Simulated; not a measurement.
**CoW3: the effect of strain**

CoW3:

```
W Co
1.0
     3.82920    0.00000    0.00000
     0.00000    3.82920    0.00000
     0.00000    0.00000    3.90735
W Co
3 1
Direct
  0.50000 0.50000 0.00000
  0.50000 0.00000 0.50000
  0.00000 0.50000 0.50000
  0.00000 0.00000 0.00000
```

The cell comes from a database or a generator and needn't be the stable form of this composition.

Alike in all runs:

| Property | Result |
| --- | --- |
| Program | unnamed code |
| Task | relaxation of the atoms |
| Functional | PBEsol |
| Potentials or basis | built-in PAW |
| Cutoff | 420 eV (not typed: the program's choice for these potentials) |
| k mesh | 6 × 6 × 6 |
| Occupations | fermi-dirac, width 0.05 eV |
| Spin | collinear spin, ferromagnetic start |
| Starting moments | [0.0, 0.0, 0.0, 2.0] μB |
| Kind of strain | biaxial |

Each run relaxes the cell or the atoms first.

```tsv
strain	pressure (GPa)	moment (μB)
-0.02	0.9	0.23
-0.01	-5.0	0.29
0	-10.4	0.33
0.01	-15.2	0.38
0.02	-19.6	0.44
0.04	?	?
```

Q: What does the run with strain 0.04 give?

A: Pressure -26.8 GPa; moment 0.70 μB.

Worked out: A parabola through the other rows of the pressure, of slope -306 GPa per unit of strain there, extrapolates to -26.7 GPa, against the run's -26.8. A straight line through the other rows of the moment, of slope 5.1 μB per unit of strain, extrapolates to 0.54 μB, against the run's 0.70.

Caveats: the relaxation stopped at its first step, so nothing moved; the PAW data sets come from PBE, with cores solved anew for the run's functional, which leaves a small shift of forces and pressure; the thresholds are loose for stress.

Cost: 6 timed runs behind this (PBEsol relaxation; inputs of 4 atoms) took 7 to 14 s of wall time each (median 12 s), on 2 threads of Arm Neoverse V1. Launch command: `dft run input.yaml --threads 2 --pin off --max-ram 5632MiB --backend cpu --events-out ev --progress --plain --runs-dir out`. The hosts were shared, and the program was a development build.
